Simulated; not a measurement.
# Si on Al (Aluminum) (111), part 3 of 4

The task, for Al (Aluminum): find where and how strongly Si adsorbs.

DFT PBE+D3(BJ), scalar-relativistic, plane waves, PAW. The steps go on from the part before.

### 4 Si put at a bridge (Al-Al) site

input.yaml, as its differences from that of step 3:

```diff
@@ -10,3 +10,3 @@
     - { symbol: Al, position: [0.6666666667, 0.3333333333, 0.5952210528] }
-    - { symbol: Si, position: [0.0, 0.0, 0.6593179354] }
+    - { symbol: Si, position: [0.1666666667, -0.1666666667, 0.6670404514] }
 basis:
@@ -23,2 +23,6 @@
   eigenvalues: true
+  write_density: true
+  write_potential: true
+  elf: true
+  volumetric_format: npy
 relax:
```

On the command line:

```sh
$ dft run input.yaml --threads 1 --pin off --max-ram 2560MiB --backend cpu --events-out ev --progress --plain --runs-dir out
```

Log:

```text
Warning: RAYON_NUM_THREADS=1 ignored (pool sized by the plan → 1); use --threads N
[... 9 set-up lines as earlier in the session ...]
Crystal: 5 atoms, lattice volume = 177.883 Å³
Basis set: ecut = 420 eV, 3507 PW (Γ), exchange–correlation on 40×40×360 points (8 copies of the dense FFT grid, shifted against one another)
Bands: 13, of which v1, the nominal top of the filled ones, is band 8 counted from 1 (7 counted from 0)
Symmetry: 2 space group operations
Space group: Cm (ITA 8), of the structure as read, at distance tolerance 5.6e-5 Å
k-points: 43 of 144 (time reversal used)
[... 8 set-up lines as earlier in the session ...]
SCF iter   1: F=—  HF=-2785.636173 eV  |F-HF|=—  |Δ(HF+E_count)|=         —  Δρ=2.03e-3  dr2=2.33e-1  ethr=1.77e-3  p=-0.034 e·Å  D=-3.48e-2 V/Å  ΔV_dip=0.90 eV  dr2_dipole=9.22e-2  V_vac-E_F(+/−)=4.92/4.02 eV  ⟨swp⟩=8.4  Hψ=4750  notcnv=0
efield: sawtooth ramp at fractional position 0.9476 (placed from the atoms, in the widest stretch of the axis that holds none; the zero of the levels goes with the place), width 0.1000; the density the first Hamiltonian is built on has a dipole p = -0.034 e·Å; the dipole correction subtracts the counter field D = -3.48e-2 V/Å, which shifts the + side's vacuum level by +0.90 eV against the − side's; the planar-averaged density in the ramp window peaks in size at 1.1e-5 e/Å³
preconditioner: auto → LDOS  [metal: Δε(μ)=0.045 eV  Ē_g=7.147 eV  σ=0.100 eV  W_gap=0.24  n_scr=14 (ndim 8)  ℏωp=11.1 eV  f_vac=0.480  D(μ)=2.91/eV (n_scr^D=14)  β→1.0]
SCF iter   2: F=—  HF=-2785.629033 eV  |F-HF|=—  |Δ(HF+E_count)|=   7.14e-3  Δρ=6.29e-4  dr2=1.41e-2  ethr=1.46e-3  p=-0.025 e·Å  D=-2.51e-2 V/Å  ΔV_dip=0.65 eV  dr2_dipole=6.23e-3  V_vac-E_F(+/−)=4.77/4.12 eV  ⟨swp⟩=1.2  Hψ=928  notcnv=0  defer=15
SCF iter   3: F=—  HF=-2785.628772 eV  |F-HF|=—  |Δ(HF+E_count)|=   2.61e-4  Δρ=2.50e-4  dr2=1.23e-3  ethr=8.84e-5  p=-0.021 e·Å  D=-2.18e-2 V/Å  ΔV_dip=0.56 eV  dr2_dipole=2.95e-4  V_vac-E_F(+/−)=4.70/4.14 eV  ⟨swp⟩=1.5  Hψ=642  notcnv=0  defer=16
SCF iter   4: F=—  HF=-2785.628725 eV  |F-HF|=—  |Δ(HF+E_count)|=   4.75e-5  Δρ=8.81e-5  dr2=4.61e-5  ethr=7.67e-6  p=-0.021 e·Å  D=-2.15e-2 V/Å  ΔV_dip=0.56 eV  dr2_dipole=9.83e-6  V_vac-E_F(+/−)=4.70/4.14 eV  ⟨swp⟩=2.3  Hψ=849  notcnv=0  defer=16
iter 5 did not close the SCF: its close was put off for the readings that it lacked (scf_convergence_deferred on its scf_iter line)
SCF iter   5: F=-2785.628717 eV  HF=-2785.628720 eV  |F-HF|=2.95e-6  |Δ(HF+E_count)|=   4.43e-6  Δρ=2.54e-5  dr2=4.72e-6  ethr=2.88e-7  p=-0.021 e·Å  D=-2.13e-2 V/Å  ΔV_dip=0.55 eV  dr2_dipole=1.58e-7  V_vac-E_F(+/−)=4.69/4.14 eV  ⟨swp⟩=2.3  Hψ=889  notcnv=0  defer=16
SCF iter   6: F=-2785.628721 eV  HF=-2785.628721 eV  |F-HF|=1.14e-7  |Δ(HF+E_count)|=   6.05e-7  Δρ=5.06e-6  dr2=1.95e-7  ethr=2.95e-8  p=-0.021 e·Å  D=-2.12e-2 V/Å  ΔV_dip=0.55 eV  dr2_dipole=6.04e-8  V_vac-E_F(+/−)=4.69/4.14 eV  ⟨swp⟩=15.3  Hψ=6061  notcnv=0
SCF 1 converged in 6 iterations: F = -2785.628721 eV  dr2 = 1.95e-7
relax step   1: F+E_penalty+E_count = -2785.62872087 eV  Δ(F+E_penalty+E_count) = +0.000e0 eV  max|allowed force component| = 2.708e0 eV/Å  Δτ_max = 0.0000 Å  (6 SCF iters, dr2 threshold 2.25e-5 eV, accepted)
[... 2 set-up lines as earlier in the session ...]
iter 1 solved again at ethr=1.88e-3 eV; its pass at ethr=3.10e-3 eV (dr2=3.01e-1 eV) is discarded
SCF iter   1: F=—  HF=-2785.965626 eV  |F-HF|=—  |Δ(HF+E_count)|=         —  Δρ=3.92e-3  dr2=2.50e-1  ethr=1.88e-3  p=-0.021 e·Å  D=-2.12e-2 V/Å  ΔV_dip=0.55 eV  dr2_dipole=6.93e-2  V_vac-E_F(+/−)=4.63/4.08 eV  ⟨swp⟩=1.0  Hψ=3695  notcnv=0  defer=14
efield: sawtooth ramp at fractional position 0.9476 (handed on by an earlier solve), width 0.1000; the density the first Hamiltonian is built on has a dipole p = -0.021 e·Å; the dipole correction subtracts the counter field D = -2.12e-2 V/Å, which shifts the + side's vacuum level by +0.55 eV against the − side's; the planar-averaged density in the ramp window peaks in size at 3.0e-7 e/Å³
preconditioner: auto → LDOS  [metal: Δε(μ)=0.033 eV  Ē_g=7.074 eV  σ=0.100 eV  W_gap=0.18  n_scr=14 (ndim 8)  ℏωp=11.1 eV  f_vac=0.471  D(μ)=1.53/eV (n_scr^D=10)  β→1.0]
SCF iter   2: F=—  HF=-2785.955236 eV  |F-HF|=—  |Δ(HF+E_count)|=   1.04e-2  Δρ=3.14e-3  dr2=8.84e-2  ethr=1.56e-3  p=-0.023 e·Å  D=-2.33e-2 V/Å  ΔV_dip=0.60 eV  dr2_dipole=4.26e-3  V_vac-E_F(+/−)=4.80/4.19 eV  ⟨swp⟩=3.0  Hψ=1044  notcnv=0  defer=16
SCF iter   3: F=—  HF=-2785.941820 eV  |F-HF|=—  |Δ(HF+E_count)|=   1.34e-2  Δρ=6.08e-4  dr2=3.57e-3  ethr=5.53e-4  p=-0.017 e·Å  D=-1.77e-2 V/Å  ΔV_dip=0.46 eV  dr2_dipole=7.78e-7  V_vac-E_F(+/−)=4.63/4.17 eV  ⟨swp⟩=3.0  Hψ=1163  notcnv=0  defer=24
SCF iter   4: F=—  HF=-2785.941209 eV  |F-HF|=—  |Δ(HF+E_count)|=   6.11e-4  Δρ=1.39e-4  dr2=5.40e-5  ethr=2.23e-5  p=-0.019 e·Å  D=-1.88e-2 V/Å  ΔV_dip=0.49 eV  dr2_dipole=1.80e-7  V_vac-E_F(+/−)=4.66/4.18 eV  ⟨swp⟩=2.4  Hψ=877  notcnv=0  defer=24
SCF iter   5: F=-2785.941228 eV  HF=-2785.941231 eV  |F-HF|=2.67e-6  |Δ(HF+E_count)|=   2.14e-5  Δρ=2.88e-5  dr2=5.17e-6  ethr=3.37e-7  p=-0.018 e·Å  D=-1.88e-2 V/Å  ΔV_dip=0.49 eV  dr2_dipole=7.00e-8  V_vac-E_F(+/−)=4.66/4.18 eV  ⟨swp⟩=19.8  Hψ=6892  notcnv=0
SCF 2 converged in 5 iterations: F = -2785.941228 eV  dr2 = 5.17e-6
  Residual-converged pass: ⟨swp⟩=1.2  Hψ=743  notcnv=0  max |occ|·‖R‖ = 7.0e-9 eV (tolerance 1.0e-8 eV)  dr2=5.17e-6  dr2_onsite=2.03e-8  max |Δocc| = 1.1e-9
relax step   2: F+E_penalty+E_count = -2785.94122811 eV  Δ(F+E_penalty+E_count) = -3.125e-1 eV  max|allowed force component| = 1.204e0 eV/Å  Δτ_max = 0.1802 Å  (5 SCF iters, dr2 threshold 1.00e-4 eV, accepted)
iter 1 solved again at ethr=1.71e-3 eV; its pass at ethr=3.10e-3 eV (dr2=2.73e-1 eV) is discarded
SCF iter   1: F=—  HF=-2786.084953 eV  |F-HF|=—  |Δ(HF+E_count)|=         —  Δρ=3.54e-3  dr2=1.94e-1  ethr=1.71e-3  p=-0.018 e·Å  D=-1.88e-2 V/Å  ΔV_dip=0.49 eV  dr2_dipole=3.98e-2  V_vac-E_F(+/−)=4.58/4.09 eV  ⟨swp⟩=1.2  Hψ=3544  notcnv=0  defer=24
efield: sawtooth ramp at fractional position 0.9476 (handed on by an earlier solve), width 0.1000; the density the first Hamiltonian is built on has a dipole p = -0.018 e·Å; the dipole correction subtracts the counter field D = -1.88e-2 V/Å, which shifts the + side's vacuum level by +0.49 eV against the − side's; the planar-averaged density in the ramp window peaks in size at 3.3e-7 e/Å³
preconditioner: auto → LDOS  [metal: Δε(μ)=0.047 eV  Ē_g=7.012 eV  σ=0.100 eV  W_gap=0.25  n_scr=14 (ndim 8)  ℏωp=11.1 eV  f_vac=0.464  D(μ)=2.18/eV (n_scr^D=12)  β→1.0]
SCF iter   2: F=—  HF=-2786.068868 eV  |F-HF|=—  |Δ(HF+E_count)|=   1.61e-2  Δρ=2.03e-3  dr2=1.82e-2  ethr=1.21e-3  p=-0.019 e·Å  D=-1.97e-2 V/Å  ΔV_dip=0.51 eV  dr2_dipole=1.20e-4  V_vac-E_F(+/−)=4.67/4.16 eV  ⟨swp⟩=2.9  Hψ=985  notcnv=0  defer=27
SCF iter   3: F=—  HF=-2786.066588 eV  |F-HF|=—  |Δ(HF+E_count)|=   2.28e-3  Δρ=6.26e-4  dr2=3.81e-3  ethr=1.14e-4  p=-0.016 e·Å  D=-1.61e-2 V/Å  ΔV_dip=0.42 eV  dr2_dipole=4.41e-4  V_vac-E_F(+/−)=4.57/4.15 eV  ⟨swp⟩=2.5  Hψ=1144  notcnv=0  defer=32
SCF iter   4: F=—  HF=-2786.065934 eV  |F-HF|=—  |Δ(HF+E_count)|=   6.54e-4  Δρ=1.39e-4  dr2=1.64e-4  ethr=2.38e-5  p=-0.017 e·Å  D=-1.74e-2 V/Å  ΔV_dip=0.45 eV  dr2_dipole=2.40e-5  V_vac-E_F(+/−)=4.60/4.15 eV  ⟨swp⟩=2.3  Hψ=809  notcnv=0  defer=32
SCF iter   5: F=-2786.065937 eV  HF=-2786.065940 eV  |F-HF|=2.81e-6  |Δ(HF+E_count)|=   5.63e-6  Δρ=2.36e-5  dr2=4.14e-6  ethr=5.66e-7  p=-0.017 e·Å  D=-1.76e-2 V/Å  ΔV_dip=0.46 eV  dr2_dipole=3.43e-7  V_vac-E_F(+/−)=4.60/4.15 eV  ⟨swp⟩=17.6  Hψ=6701  notcnv=0
SCF 3 converged in 5 iterations: F = -2786.065937 eV  dr2 = 4.14e-6
relax step   3: F+E_penalty+E_count = -2786.06593669 eV  Δ(F+E_penalty+E_count) = -1.247e-1 eV  max|allowed force component| = 2.271e-1 eV/Å  Δτ_max = 0.1926 Å  (5 SCF iters, dr2 threshold 9.06e-5 eV, accepted)
[... 11 lines left out ...]
relax step   4: F+E_penalty+E_count = -2786.09264833 eV  Δ(F+E_penalty+E_count) = -2.671e-2 eV  max|allowed force component| = 8.173e-2 eV/Å  Δτ_max = 0.2000 Å  (6 SCF iters, dr2 threshold 3.22e-6 eV, accepted)
[... 13 lines left out ...]
relax step   5: F+E_penalty+E_count = -2786.11294007 eV  Δ(F+E_penalty+E_count) = -2.029e-2 eV  max|allowed force component| = 7.887e-2 eV/Å  Δτ_max = 0.1905 Å  (8 SCF iters, accepted)
[... 13 lines left out ...]
relax step   6: F+E_penalty+E_count = -2786.12118716 eV  Δ(F+E_penalty+E_count) = -8.247e-3 eV  max|allowed force component| = 3.872e-2 eV/Å  Δτ_max = 0.1950 Å  (8 SCF iters, accepted)
[... 13 lines left out ...]
relax step   7: F+E_penalty+E_count = -2786.12234715 eV  Δ(F+E_penalty+E_count) = -1.160e-3 eV  max|allowed force component| = 7.536e-3 eV/Å  Δτ_max = 0.0634 Å  (8 SCF iters, accepted)
SCF iter   1: F=—  HF=-2786.122847 eV  |F-HF|=—  |Δ(HF+E_count)|=         —  Δρ=9.23e-4  dr2=2.10e-3  ethr=2.09e-4  p=-0.017 e·Å  D=-1.73e-2 V/Å  ΔV_dip=0.45 eV  dr2_dipole=3.59e-4  V_vac-E_F(+/−)=4.60/4.15 eV  ⟨swp⟩=4.1  Hψ=2223  notcnv=0  defer=28
efield: sawtooth ramp at fractional position 0.9476 (handed on by an earlier solve), width 0.1000; the density the first Hamiltonian is built on has a dipole p = -0.017 e·Å; the dipole correction subtracts the counter field D = -1.73e-2 V/Å, which shifts the + side's vacuum level by +0.45 eV against the − side's; the planar-averaged density in the ramp window peaks in size at 3.6e-7 e/Å³
preconditioner: auto → LDOS  [metal: Δε(μ)=0.002 eV  Ē_g=7.025 eV  σ=0.100 eV  W_gap=0.01  n_scr=14 (ndim 8)  ℏωp=11.1 eV  f_vac=0.465  D(μ)=2.59/eV (n_scr^D=12)  β→1.0]
SCF iter   2: F=—  HF=-2786.122540 eV  |F-HF|=—  |Δ(HF+E_count)|=   3.07e-4  Δρ=1.40e-4  dr2=2.08e-4  ethr=1.31e-5  p=-0.017 e·Å  D=-1.72e-2 V/Å  ΔV_dip=0.44 eV  dr2_dipole=7.77e-5  V_vac-E_F(+/−)=4.59/4.15 eV  ⟨swp⟩=2.0  Hψ=1118  notcnv=0  defer=28
SCF iter   3: F=—  HF=-2786.122547 eV  |F-HF|=—  |Δ(HF+E_count)|=   7.16e-6  Δρ=2.94e-5  dr2=1.30e-5  ethr=1.30e-6  p=-0.017 e·Å  D=-1.73e-2 V/Å  ΔV_dip=0.45 eV  dr2_dipole=4.13e-6  V_vac-E_F(+/−)=4.59/4.15 eV  ⟨swp⟩=1.3  Hψ=631  notcnv=0  defer=28
SCF iter   4: F=—  HF=-2786.122588 eV  |F-HF|=—  |Δ(HF+E_count)|=   4.07e-5  Δρ=8.93e-6  dr2=5.41e-7  ethr=8.12e-8  p=-0.017 e·Å  D=-1.74e-2 V/Å  ΔV_dip=0.45 eV  dr2_dipole=6.09e-8  V_vac-E_F(+/−)=4.60/4.15 eV  ⟨swp⟩=2.4  Hψ=863  notcnv=0  defer=28
iter 5 did not close the SCF: its close was put off until two iterations running show no level that it waits for move by more than its bar (scf_convergence_deferred on its scf_iter line)
SCF iter   5: F=-2786.122588 eV  HF=-2786.122588 eV  |F-HF|=1.23e-8  |Δ(HF+E_count)|=   1.59e-7  Δρ=2.64e-6  dr2=4.26e-8  ethr=6.25e-10  p=-0.017 e·Å  D=-1.74e-2 V/Å  ΔV_dip=0.45 eV  dr2_dipole=2.18e-9  V_vac-E_F(+/−)=4.60/4.15 eV  ⟨swp⟩=16.7  Hψ=5659  notcnv=0
iter 6 did not close the SCF: its close was put off until two iterations running show no level that it waits for move by more than its bar (scf_convergence_deferred on its scf_iter line)
SCF iter   6: F=-2786.122588 eV  HF=-2786.122588 eV  |F-HF|=3.27e-9  |Δ(HF+E_count)|=   1.13e-8  Δρ=5.24e-7  dr2=1.33e-9  ethr=2.66e-10  p=-0.017 e·Å  D=-1.74e-2 V/Å  ΔV_dip=0.45 eV  dr2_dipole=8.69e-11  V_vac-E_F(+/−)=4.60/4.15 eV  ⟨swp⟩=9.0  Hψ=4208  notcnv=0
SCF iter   7: F=-2786.122588 eV  HF=-2786.122588 eV  |F-HF|=2.00e-10  |Δ(HF+E_count)|=   3.79e-9  Δρ=2.03e-7  dr2=2.27e-10  ethr=8.32e-12  p=-0.017 e·Å  D=-1.74e-2 V/Å  ΔV_dip=0.45 eV  dr2_dipole=7.11e-11  V_vac-E_F(+/−)=4.60/4.15 eV  ⟨swp⟩=7.1  Hψ=3554  notcnv=0
SCF 8 converged in 7 iterations: F = -2786.122588 eV  dr2 = 2.27e-10
relax step   8: F+E_penalty+E_count = -2786.12258784 eV  Δ(F+E_penalty+E_count) = -2.407e-4 eV  max|allowed force component| = 5.536e-3 eV/Å  Δτ_max = 0.0622 Å  (7 SCF iters, accepted)
WARN: The output density's exchange-correlation potential varies sharply where the density is thin. Do not read a vacuum level from v_tot or v_xc, or from such a field of the output density. On a cell that repeats whose density bears no net charge and no dipole along the vacuum's axis use v_es (v_loc + v_h of the components); under efield.dipole_correction with no amplitude use v_es + v_field, which holds any external_charges[].barrier, or the levels of the report's work_function block, which leave it out; under a non-zero efield.amplitude the vacuum is tilted and has no level; on a cell that repeats and bears such a dipole with no correction it is tilted too, and efield.dipole_correction with no amplitude gives each side of its ramp a level where efield: is served; in a cell that repeats whose density bears a net charge (total_charge, or a fill off its count) it is curved and has none; of a slab under crystal.periodic whose density bears no net charge use v_es, which has a level on each side, short of where the two are joined; of another it falls or rises all the way out and has none; of a slab beside external_charges read slab_vacuum_level instead, which it has where they leave it neutral. The grid or the basis barely resolves most such structure, and the values can differ between equally converged runs; as a rule a tighter scf.convergence.dr2_threshold does not remove it. Where the density itself ripples (under the LDA too) a higher basis.ecutwfc lessens it. The files hold the spikes' plane waves up to the density's cutoff. Files: v_tot_of_output_density and the like, and their columns of v_z.tsv (output.write_potential); v_xc_of_output_density and the like, and their columns of v_comp_z.tsv (output.write_potential_components). Measured: with its Gaussian average of σ = 0.25 Å subtracted twice, the exchange-correlation potential is over 0.1 eV at 3 of the grid points where the equally averaged density (valence and model cores) is under 1e-3 e/Å³, and 0.118 eV at the most among them, at an averaged density of 1.4e-8 e/Å³. See output.write_potential in the manual, Limitations
SCF converged after 7 iterations
Free energy (F): -2786.122588 eV
Harris-Foulkes:  -2786.122588 eV  (|F-HF|=2.00e-10)
Internal energy: -2786.109670 eV  (E = F + TS)
E sigma→0 (E₀):  -2786.116129 eV
Entropy (-TS):   -0.012917 eV (-2.583 meV/atom)
Fermi energy:    1.428435 eV
Dipole field:    D = -0.017372 V/Å  (p = -0.017077 e·Å, saw-weighted, corrected)
Work function:   Φ+ = 4.5955 eV   Φ− = 4.1456 eV
Levels:          The Fermi level and band energies are counted from a zero that moves with the ramp; work functions are not
--- Per-component energies (eV) ---
  E_band       = -49.739886
  E_kinetic    = 129.772313
  E_local      = -4356.263261  (includes V_loc(G=0)·N_el)
  E_nonlocal   = 67.488809
  E_hartree    = 2143.644902
  E_xc         = -213.537423
  E_vxc        = -161.645848  (∫ρ·V_xc dr)
  E_paw        = -2381.498770  (= ΣΔE_a)
  E_vpaw       = -16.519919  (= ΣTr[D̂ρ^β])
  E_aug_tail   = -0.000001  (compensation charges beyond the density's cutoff)
  E_efield     = 0.000148  (sawtooth field / dipole correction)
  E_vefield    = 0.138327  (∫n·V_field dr)
  E_ewald      = 1825.724055
  E_disp       = -1.440444  (pairwise vdW)
  E_smearing   = -0.012917  (= −TS)
  E_closure    = 0.000000  (closes the sum)
  Σ components = -2786.122588   (vs F -2786.122588, Δ=0.00e0)
--- Forces (eV/Å), atoms counted from 1 ---
  atom   1  Al    -0.00007822     0.00004516    -0.13741011
  atom   2  Al    -0.00111030     0.00064103     0.13083469
  atom   3  Al     0.00511205    -0.00295144     0.00335967
  atom   4  Al    -0.00282373     0.00163028     0.00553622
  atom   5  Si    -0.00110045     0.00063534    -0.00231637
  max |Σ_I F_I| component: 4.11e-6 eV/Å
--- Band table (eV; the first three rows and the last of 43) ---
  k-point 0: bands = ["-10.5964", "-9.4553", "-8.3142", "-6.6415", "-4.6324", "-2.5485", "-0.0152", "2.5850", "4.6238", "5.5912", "5.9205", "7.2004", "7.3772"]
  k-point 1: bands = ["-10.4269", "-9.2835", "-8.1438", "-6.4725", "-4.4646", "-2.3884", "0.1441", "2.7411", "4.7837", "5.7575", "6.0890", "7.3506", "7.5292"]
  k-point 2: bands = ["-9.9196", "-8.7696", "-7.6339", "-5.9670", "-3.9637", "-1.9093", "0.6163", "3.1896", "5.1438", "5.6721", "6.2586", "6.5803", "7.0579"]
  k-point 42: bands = ["-4.9841", "-4.1942", "-3.4504", "-3.3626", "-2.4232", "-2.2268", "-1.0045", "-0.3274", "1.1517", "1.6119", "2.9693", "3.5970", "5.4247"]
--- Relaxed structure (8 steps of the walk, 8 accepted, 0 SCFs on fresh bases) ---
  F+E_penalty+E_count = -2786.12258784 eV   max|allowed force component| = 5.536e-3 eV/Å
  atoms:
    - { symbol: Al, position: [0.6666666667000001, 0.3333333333, 0.3282069289] }
    - { symbol: Al, position: [0.3333333333, 0.6666666666999999, 0.4169939231] }
    - { symbol: Al, position: [-0.000386576837945479, 0.0003865768379454803, 0.50685154578008] }
    - { symbol: Al, position: [0.6675991777066009, 0.332400822293399, 0.5962554748949906] }
    - { symbol: Si, position: [0.3345886032288206, -0.3345886032288206, 0.6809654551679334] }
```

Run time: 1.7 min. Hardware: 1 thread of Intel Xeon Platinum 8488C (Sapphire Rapids), shared host; peak memory 0.49 GiB.

Relaxation path:

| step | E - E(step 1) (eV/cell) | largest force component (eV/Å) |
| --- | --- | --- |
| 1 | 0.0000 | 2.7079 |
| 2 | -0.3125 | 1.2039 |
| 3 | -0.4372 | 0.2271 |
| 4 | -0.4639 | 0.0817 |
| 5 | -0.4842 | 0.0789 |
| 6 | -0.4925 | 0.0387 |
| 7 | -0.4936 | 0.0075 |
| 8 | -0.4939 | 0.0055 |

Step 1 is the start.

This gives work function 4.60 eV (top face), 4.15 eV (bottom face); dipole along +c -0.017 e·Å per cell.

Plane-averaged electrostatic potential energy of an electron across the slab, counted from the Fermi level:

z (Å), V (eV) and a bar:
```
     2.59       4.15 #############################
     2.88       4.15 #############################
     3.45       4.15 #############################
     3.74       4.15 #############################
     4.32       4.14 #############################
     4.60       4.14 #############################
     5.18       4.13 #############################
     5.47       4.12 #############################
     6.04       4.03 #############################
     6.33       3.90 #############################
     6.91       3.11 ############################
     7.19       2.07 ##########################
     7.77      -3.66 ##################
     8.06      -6.68 ##############
     8.63      -7.50 ############
     8.92      -6.84 #############
     9.50      -1.20 ######################
     9.78      -1.09 ######################
    10.36      -6.78 #############
    10.65      -7.59 ############
    11.22      -6.87 #############
    11.51      -4.15 #################
    12.09      -0.91 ######################
    12.37      -3.65 ##################
    12.95      -7.56 ############
    13.24      -7.61 ############
    13.81      -4.50 #################
    14.10      -1.33 #####################
    14.68      -3.49 ##################
    14.96      -6.59 ##############
    15.54      -7.75 ############
    15.83      -7.18 #############
    16.40      -1.71 #####################
    16.69      -1.69 #####################
    17.27     -12.11 ######
    17.55     -16.01 
    18.13      -8.91 ##########
    18.42      -2.27 ####################
    18.99       3.08 ############################
    19.28       3.91 #############################
    19.86       4.45 ##############################
    20.14       4.53 ##############################
    20.72       4.58 ##############################
    21.01       4.59 ##############################
    21.58       4.59 ##############################
    21.87       4.59 ##############################
    22.45       4.60 ##############################
    22.73       4.60 ##############################
    23.31       4.60 ##############################
    23.60       4.60 ##############################
```

The maps below are laid out on this run's own conventional cell (a, b, c = 4.878, 2.816, 25.898 Å).

Density in a lattice plane of the grid's cell (edges 4.88 and 25.90 Å, at 0.500 of the third edge), which holds Al and Si.

Ten even steps from '0' (0.00 e/Å³) to '9' (0.40 e/Å³):
```
000000
000000
000000
000000
000000
834377
754369
514455
455543
544155
434555
554442
535344
434333
000000
000000
000000
000000
000000
000000
```
Columns run along the first of these edges and rows up along the second, over one cell in 6 and 20 even steps from the bottom left corner. Atoms in the plane (fractional): Al at (0.17, 0.33), Al at (0.83, 0.42), Al at (0.50, 0.51), Al at (0.17, 0.60), Si at (0.83, 0.68).

ELF in the same plane.

Values, 12 rows by 6 columns:
```
0.00 0.00 0.00 0.00 0.00 0.00
0.00 0.00 0.00 0.00 0.00 0.00
0.24 0.05 0.07 0.05 0.24 0.62
0.68 0.38 0.44 0.29 0.62 0.38
0.46 0.08 0.55 0.61 0.58 0.44
0.62 0.51 0.42 0.25 0.49 0.61
0.46 0.56 0.60 0.53 0.43 0.25
0.50 0.33 0.48 0.58 0.64 0.57
0.17 0.26 0.17 0.12 0.12 0.10
0.00 0.00 0.00 0.00 0.00 0.00
0.00 0.00 0.00 0.00 0.00 0.00
0.00 0.00 0.00 0.00 0.00 0.00
```
Columns run along the first of these edges and rows up along the second, over one cell in 6 and 12 even steps from the bottom left corner. Atoms in the plane (fractional): Al at (0.17, 0.33), Al at (0.83, 0.42), Al at (0.50, 0.51), Al at (0.17, 0.60), Si at (0.83, 0.68).

Both are smooth fields of the valence electrons: close to the nuclei they are not physical.

The highest ELF values outside the cores: 0.92 beside Si, off the lines to its neighbours, 1.0 Å from Si; 0.75 beside Al, off the lines to its neighbours, 1.0 Å from Al; 0.66 on the Al–Al line, 1.1 Å from Al.

[end of part 3 of 4]
